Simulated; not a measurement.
# Hf2N2O: rattled cells, part 2 of 2

The task, for Hf2N2O: see what random moves of the atoms cost.

DFT PBEsol, scalar-relativistic, plane waves, PAW. The steps go on from the part before.

### 7 At rms move = 0.371 Å

The input, input.yaml:

```yaml
crystal:
  lattice:
    - [4.2584320494, 0.0, -0.0161710144]
    - [0.0, 3.4022696592, 0.0]
    - [-1.5559792693, 0.0, 8.4351353937]
  atoms:
    - { symbol: Hf, position: [0.2731960818, 0.6758043882, 0.9009902646] }
    - { symbol: Hf, position: [0.3213299023, 0.8439517874, 0.3510976916] }
    - { symbol: Hf, position: [0.6028308594, 0.238479881, 0.6625184273] }
    - { symbol: Hf, position: [0.8363513398, 0.3121216463, 0.0707173835] }
    - { symbol: "N", position: [0.0527707311, 0.3130251045, 0.7616237318] }
    - { symbol: "N", position: [0.2815482823, 0.1724641091, 0.0774025754] }
    - { symbol: "N", position: [0.7092641288, 0.8064530556, 0.8847064135] }
    - { symbol: "N", position: [0.7834402144, 0.7205131654, 0.2467491876] }
    - { symbol: O, position: [0.7579259971, 0.7254125006, 0.5993620303] }
    - { symbol: O, position: [0.381342463, 0.1917743619, 0.4448322944] }
basis:
  ecutwfc: 420
kpoints:
  mp_grid: { grid: [8, 8, 4] }
hamiltonian:
  xc: pbesol
scf:
  occupations: { method: gaussian, width: 0.05 }
output:
  forces: true
  stress: true
  eigenvalues: true
  write_density: true
  write_potential: true
  elf: true
  volumetric_format: npy
```

Started as:

```bash
dft run input.yaml --threads 2 --pin off --max-ram 5120MiB --backend cpu --events-out ev --progress --plain --runs-dir out
```

What it wrote:

```text
Warning: RAYON_NUM_THREADS=2 ignored (pool sized by the plan → 2); use --threads N
Engine: dft, x86_64-unknown-linux-gnu
Pseudopotentials: kind: paw
Pseudopotential: Hf, paw, valence charge 26, recommended cutoff 420 eV (normal), Hf.paw
Pseudopotential: N, paw, valence charge 5, recommended cutoff 420 eV (normal), N.paw
Pseudopotential: O, paw, valence charge 6, recommended cutoff 420 eV (normal), O.paw
Functional definition: PBEsol
  exchange = pbesol_x
  correlation = pbesol_c
Crystal: 10 atoms, lattice volume = 122.125 Å³
Basis set: ecut = 420 eV, 2383 PW (Γ), exchange–correlation on 60×48×120 points (8 copies of the dense FFT grid, shifted against one another)
Bands: 82, of which v1, the nominal top of the filled ones, is band 68 counted from 1 (67 counted from 0)
Symmetry: 1 space group operations
Space group: P1 (ITA 1), of the structure as read, at distance tolerance 5.0e-5 Å
k-points: 132 of 256 (time reversal used)
Non-local potential: Hf, projectors of the file, l = 0: 3, l = 1: 2, l = 2: 2, l = 3: 3
Non-local potential: N, projectors of the file, l = 0: 2, l = 1: 2, l = 2: 1
Non-local potential: O, projectors of the file, l = 0: 2, l = 1: 2, l = 2: 1
PAW form: soft (Blöchl's): semilocal exchange-correlation on the pseudo side does not see the compensation charge
PAW frozen core: Hf, regenerated for the run's functional, and the local potential with it (the file was generated under x = pbe(κ = 0.804, μ = 0.2195149727645171), c = pbe(β = 0.06672455060314922))
PAW frozen core: N, regenerated for the run's functional, and the local potential with it (the file was generated under x = pbe(κ = 0.804, μ = 0.2195149727645171), c = pbe(β = 0.06672455060314922))
PAW frozen core: O, regenerated for the run's functional, and the local potential with it (the file was generated under x = pbe(κ = 0.804, μ = 0.2195149727645171), c = pbe(β = 0.06672455060314922))
PAW one-centre angular grid: Hf, 590 points (default); XC on 64 Gauss nodes
PAW one-centre angular grid: N, 110 points (default); XC on 64 Gauss nodes
PAW one-centre angular grid: O, 110 points (default); XC on 64 Gauss nodes
Initial density: superposition of atomic densities (neutral atoms: chi_scale 0, normalization atom), corrected by the library's trained network
Initial wavefunctions: pseudopotential atomic-orbital guess
Functional: x = pbesol(κ = 0.804, μ = 0.12345679012345678), c = pbesol(β = 0.046)
SCF iter   1: F=—  HF=-65030.707935 eV  |F-HF|=—  |Δ(HF+E_count)|=         —  Δρ=2.58e-2  dr2=1.56e0  ethr=1.77e-3  ⟨swp⟩=4.7  Hψ=40927  notcnv=0  defer=412
preconditioner: auto → Resta (q_TF=auto, 2.778 Å⁻¹)  ε∞=5.7  [insulator: Δε(μ)=0.793 eV  Ē_g=17.457 eV  σ=0.050 eV  W_gap=1.00  n_scr=44 (ndim 8)  ℏωp=38.0 eV  f_vac=0.063  D(μ)=0.00/eV (n_scr^D=0)  ε∞_Penn≈5.7]
SCF iter   2: F=—  HF=-65030.466737 eV  |F-HF|=—  |Δ(HF+E_count)|=   2.41e-1  Δρ=1.04e-2  dr2=1.31e-1  ethr=1.14e-3  ⟨swp⟩=2.0  Hψ=16923  notcnv=0  defer=1016
SCF iter   3: F=—  HF=-65030.443715 eV  |F-HF|=—  |Δ(HF+E_count)|=   2.30e-2  Δρ=4.41e-3  dr2=4.16e-2  ethr=9.66e-5  ⟨swp⟩=2.0  Hψ=17372  notcnv=0  defer=1016
SCF iter   4: F=—  HF=-65030.439119 eV  |F-HF|=—  |Δ(HF+E_count)|=   4.60e-3  Δρ=1.82e-3  dr2=5.96e-3  ethr=3.06e-5  ⟨swp⟩=2.0  Hψ=19072  notcnv=0  defer=1016
SCF iter   5: F=—  HF=-65030.438117 eV  |F-HF|=—  |Δ(HF+E_count)|=   1.00e-3  Δρ=7.29e-4  dr2=1.00e-3  ethr=4.38e-6  ⟨swp⟩=2.0  Hψ=16039  notcnv=0  defer=1016
SCF iter   6: F=—  HF=-65030.437993 eV  |F-HF|=—  |Δ(HF+E_count)|=   1.23e-4  Δρ=3.17e-4  dr2=1.36e-4  ethr=7.36e-7  ⟨swp⟩=2.0  Hψ=18784  notcnv=0  defer=1016
SCF iter   7: F=—  HF=-65030.438022 eV  |F-HF|=—  |Δ(HF+E_count)|=   2.85e-5  Δρ=1.75e-4  dr2=3.98e-5  ethr=1.00e-7  ⟨swp⟩=2.0  Hψ=17752  notcnv=0  defer=1016
SCF iter   8: F=—  HF=-65030.438026 eV  |F-HF|=—  |Δ(HF+E_count)|=   4.46e-6  Δρ=5.42e-5  dr2=4.07e-6  ethr=2.93e-8  ⟨swp⟩=2.0  Hψ=17571  notcnv=0  defer=1016
SCF iter   9: F=—  HF=-65030.438028 eV  |F-HF|=—  |Δ(HF+E_count)|=   1.85e-6  Δρ=3.15e-5  dr2=1.35e-6  ethr=2.99e-9  ⟨swp⟩=2.0  Hψ=18784  notcnv=0  defer=1016
SCF iter  10: F=—  HF=-65030.438028 eV  |F-HF|=—  |Δ(HF+E_count)|=   8.82e-8  Δρ=1.55e-5  dr2=3.44e-7  ethr=9.90e-10  ⟨swp⟩=2.0  Hψ=18652  notcnv=0  defer=1016
SCF iter  11: F=-65030.438028 eV  HF=-65030.438028 eV  |F-HF|=1.00e-8  |Δ(HF+E_count)|=   1.32e-8  Δρ=7.24e-6  dr2=8.71e-8  ethr=7.35e-11  ⟨swp⟩=15.3  Hψ=87440  notcnv=0
SCF 1 converged in 11 iterations: F = -65030.438028 eV  dr2 = 8.71e-8
SCF converged after 11 iterations
Free energy (F): -65030.438028 eV
Harris-Foulkes:  -65030.438028 eV  (|F-HF|=1.00e-8)
Internal energy: -65030.438028 eV  (E = F + TS)
E sigma→0 (E₀):  -65030.438028 eV
Fermi energy:    17.256361 eV
--- Per-component energies (eV) ---
  E_band       = 148.500584
  E_kinetic    = 2605.509329
  E_local      = -24558.093879  (includes V_loc(G=0)·N_el)
  E_nonlocal   = -4657.199483
  E_hartree    = 11412.055229
  E_xc         = -1584.585192
  E_vxc        = -1567.905534  (∫ρ·V_xc dr)
  E_paw        = -28039.030735  (= ΣΔE_a)
  E_vpaw       = 5502.081619  (= ΣTr[D̂ρ^β])
  E_aug_tail   = 0.005477  (compensation charges beyond the density's cutoff)
  E_ewald      = -20214.286113
  E_core_change = 5.187337  (= ΣΔE_core)
  E_smearing   = -0.000000  (= −TS)
  E_closure    = 0.000000  (closes the sum)
  Σ components = -65030.438028   (vs F -65030.438028, Δ=0.00e0)
--- Forces (eV/Å), atoms counted from 1 ---
  atom   1  Hf    -2.95909662     4.80708060     2.41741739
  atom   2  Hf    -1.27380721   -35.01252499   -25.50774032
  atom   3  Hf     0.24079089    -1.03219608     6.07344762
  atom   4  Hf    -3.25995581    -1.98772102     2.11716768
  atom   5  N      4.38747965    -4.17842518    -1.75404396
  atom   6  N      1.21162787     1.09016296     1.01464113
  atom   7  N      0.90976948    -0.81800219     0.97252354
  atom   8  N      1.40210433     1.18203116     0.36508718
  atom   9  O     -1.42149850     1.77772996    -4.22678799
  atom  10  O      0.76265053    34.17174769    18.52813936
  max |Σ_I F_I| component: 1.48e-4 eV/Å
--- Stress (GPa, compression-positive) ---
       13.179064       6.667507      12.042487
        6.667507      63.141285      42.018773
       12.042488      42.018773      44.843231
  P = ⅓ Tr σ = 40.3879 GPa (403.879 kbar)
--- Band table (eV; the first three rows and the last of 132) ---
  k-point 0: bands = ["-45.2590", "-44.4719", "-44.1918", "-43.6146", "-17.5118", "-13.9496", "-13.5914", "-13.4664", "-13.4389", "-13.3035", "-13.2515", "-13.0933", "-12.8387", "-12.6124", "-12.5022", "-12.3844", "-2.2894", "-1.5003", "2.1645", "3.3904", "4.1835", "4.6785", "4.7601", "4.9027", "4.9589", "5.3573", "5.3947", "5.4872", "5.5149", "5.6683", "5.6912", "5.6977", "5.7107", "5.7485", "5.7627", "5.8144", "5.8576", "5.8622", "5.8984", "5.9267", "5.9427", "5.9648", "6.0013", "6.4518", "6.4564", "6.5151", "6.5342", "6.5436", "6.5695", "6.6416", "8.1929", "9.5265", "10.7175", "11.6816", "11.9294", "12.3078", "12.5678", "13.2184", "13.5078", "13.8247", "14.2206", "14.5049", "14.8953", "15.3619", "15.8215", "16.0511", "16.1720", "16.4679", "17.9580", "18.9052", "19.3736", "19.7463", "20.3989", "20.7647", "21.0233", "21.8535", "22.2035", "22.5214", "22.6127", "22.8684", "23.4455", "23.6250"]
  k-point 1: bands = ["-45.2590", "-44.4719", "-44.1918", "-43.6146", "-17.5119", "-13.9548", "-13.5833", "-13.4720", "-13.4235", "-13.3065", "-13.2572", "-13.0954", "-12.8396", "-12.6145", "-12.5018", "-12.3842", "-2.2842", "-1.5009", "2.1348", "3.4078", "4.2051", "4.6629", "4.7664", "4.9023", "4.9630", "5.3573", "5.3947", "5.4871", "5.5150", "5.6680", "5.6908", "5.6979", "5.7107", "5.7487", "5.7630", "5.8140", "5.8578", "5.8622", "5.8985", "5.9267", "5.9428", "5.9646", "6.0032", "6.4519", "6.4563", "6.5151", "6.5343", "6.5436", "6.5693", "6.6416", "8.1847", "9.5322", "10.7098", "11.5555", "11.8476", "12.3334", "12.7172", "13.2764", "13.6237", "13.9327", "14.2408", "14.4974", "14.8470", "15.2539", "15.7029", "15.9814", "16.1175", "16.4534", "17.9543", "19.0259", "19.3992", "19.8160", "20.3436", "20.9401", "21.0477", "21.7870", "22.0158", "22.3277", "22.7186", "22.9545", "23.4455", "23.7550"]
  k-point 2: bands = ["-45.2590", "-44.4719", "-44.1918", "-43.6146", "-17.5120", "-13.9598", "-13.5757", "-13.4753", "-13.4077", "-13.3113", "-13.2633", "-13.0976", "-12.8404", "-12.6165", "-12.5014", "-12.3840", "-2.2789", "-1.5015", "2.1062", "3.4239", "4.2278", "4.6483", "4.7709", "4.9020", "4.9670", "5.3573", "5.3948", "5.4870", "5.5152", "5.6678", "5.6904", "5.6981", "5.7107", "5.7489", "5.7633", "5.8135", "5.8579", "5.8623", "5.8985", "5.9267", "5.9429", "5.9645", "6.0051", "6.4520", "6.4562", "6.5150", "6.5344", "6.5437", "6.5691", "6.6416", "8.1766", "9.5380", "10.7021", "11.4547", "11.7803", "12.3533", "12.8334", "13.3180", "13.7565", "14.1044", "14.2654", "14.4697", "14.8071", "15.0806", "15.5922", "15.9085", "16.0571", "16.4528", "17.9649", "19.1395", "19.3826", "19.8641", "20.4759", "20.8927", "21.2408", "21.6477", "21.7674", "22.2291", "22.8330", "23.0633", "23.5549", "23.5938"]
  k-point 131: bands = ["-45.2455", "-44.4596", "-44.1790", "-43.6089", "-17.7776", "-14.0300", "-13.7471", "-13.6580", "-13.4853", "-13.4107", "-13.3368", "-13.3007", "-12.9573", "-12.6679", "-12.4959", "-12.4092", "-1.4639", "-0.5249", "3.6633", "3.9577", "4.4045", "4.6807", "4.7975", "4.8435", "5.0642", "5.3794", "5.3824", "5.4879", "5.5327", "5.6490", "5.6674", "5.6942", "5.6998", "5.7274", "5.7462", "5.8019", "5.8636", "5.8816", "5.9002", "5.9321", "5.9475", "5.9972", "6.0780", "6.4548", "6.4732", "6.5134", "6.5506", "6.5724", "6.5799", "6.6683", "9.0502", "9.1662", "10.6844", "11.0317", "11.4817", "12.1322", "12.2245", "12.7481", "13.0301", "13.3107", "13.5202", "14.2658", "14.3999", "14.8148", "15.3540", "15.8675", "16.0763", "16.3930", "18.8235", "19.5349", "20.4204", "20.5873", "20.7386", "21.3365", "21.4541", "21.6139", "21.9196", "22.1442", "22.4604", "22.6379", "23.1858", "23.7000"]
```

Run time: 50 s. Hardware: 2 threads of Intel Xeon 6975P-C (Granite Rapids), shared host; peak memory 1.1 GiB.

Density in a lattice plane of the grid's cell (edges 4.26 and 8.58 Å, at 0.172 of the third edge), which holds N and O.

Values in e/Å³, 12 rows by 6 columns:
```
 0.15  0.21  0.16  0.13  0.22  0.19
 0.61  0.65  0.20  0.14  0.19  0.20
 2.04  1.03  0.22  0.88  2.78  0.62
 0.48  0.23  0.31 11.61 19.54  0.85
 0.06  0.06  0.26  2.94  2.33  0.14
 0.02  0.18  2.53  1.84  0.16  0.03
 0.04  0.52  6.46  2.01  0.09  0.02
 0.07  0.22  0.65  0.20  0.05  0.05
 0.11  0.14  0.16  0.09  0.08  0.11
 0.43  0.49  0.86  0.26  0.17  0.92
 1.92  2.44  3.48  0.54  1.45 11.83
 0.46  0.97  0.94  0.24  0.81  2.91
```
Columns run along the first of these edges and rows up along the second, over one cell in 6 and 12 even steps from the bottom left corner. Atoms in the plane (fractional): N at (0.28, 0.08), O at (0.38, 0.44).

ELF in the same plane.

Values, 12 rows by 6 columns:
```
0.10 0.18 0.15 0.17 0.23 0.11
0.68 0.75 0.36 0.16 0.17 0.14
0.80 0.79 0.32 0.30 0.60 0.29
0.74 0.56 0.15 0.83 0.84 0.25
0.11 0.05 0.09 0.50 0.56 0.05
0.01 0.43 0.79 0.77 0.12 0.02
0.04 0.64 0.63 0.82 0.17 0.02
0.08 0.11 0.28 0.16 0.05 0.09
0.14 0.14 0.15 0.09 0.09 0.13
0.15 0.67 0.81 0.52 0.06 0.34
0.38 0.76 0.34 0.71 0.41 0.84
0.15 0.78 0.77 0.30 0.26 0.67
```
Columns run along the first of these edges and rows up along the second, over one cell in 6 and 12 even steps from the bottom left corner. Atoms in the plane (fractional): N at (0.28, 0.08), O at (0.38, 0.44).

Both are smooth fields of the valence electrons: close to the nuclei they are not physical.

The highest ELF values outside the cores: 0.88 beside N, off the lines to its neighbours, 0.7 Å from N; 0.87 in the shell around N, 0.7 Å from N; 0.85 beside O, off the lines to its neighbours, 0.6 Å from O.

### 8 The scan collected

All points in order; energies are free energies above the reference cell:

| rms move (Å) | ΔE (meV/atom) | largest force (eV/Å) | shortest distance (Å) | pressure (GPa) | gap on the mesh (eV) |
| --- | --- | --- | --- | --- | --- |
| 0.000 | 0.0 | 0.00 | 2.00 | 0.0 | 1.07 |
| 0.079 | 43.7 | 2.90 | 1.87 | 3.9 | 1.09 |
| 0.115 | 146.2 | 5.30 | 1.81 | 4.6 | 0.78 |
| 0.244 | 592.5 | 13.55 | 1.70 | 18.3 | 0.32 |
| 0.371 | 1416.3 | 43.34 | 1.43 | 40.4 | 1.21 |

### 9 Summary of results

The summary covers parts 1 to 2.

| quantity | value |
| --- | --- |
| costliest cell | 1416.3 meV/atom at an rms move of 0.371 Å |

In words: The cost runs from 43.7 to 1416.3 meV/atom. Energy over the square of the rms move lies between 7.1 and 11.0 eV/Å² per atom; a harmonic solid under isotropic random moves would keep it roughly constant, while strain and close contacts change it. The gap on the mesh stays between 0.32 and 1.21 eV. These runs have no spin-orbit coupling; with Hf it would split and shift bands. Where forces pass 15 eV/Å atoms stand far too close, the PAW spheres overlap strongly and those numbers are rough.
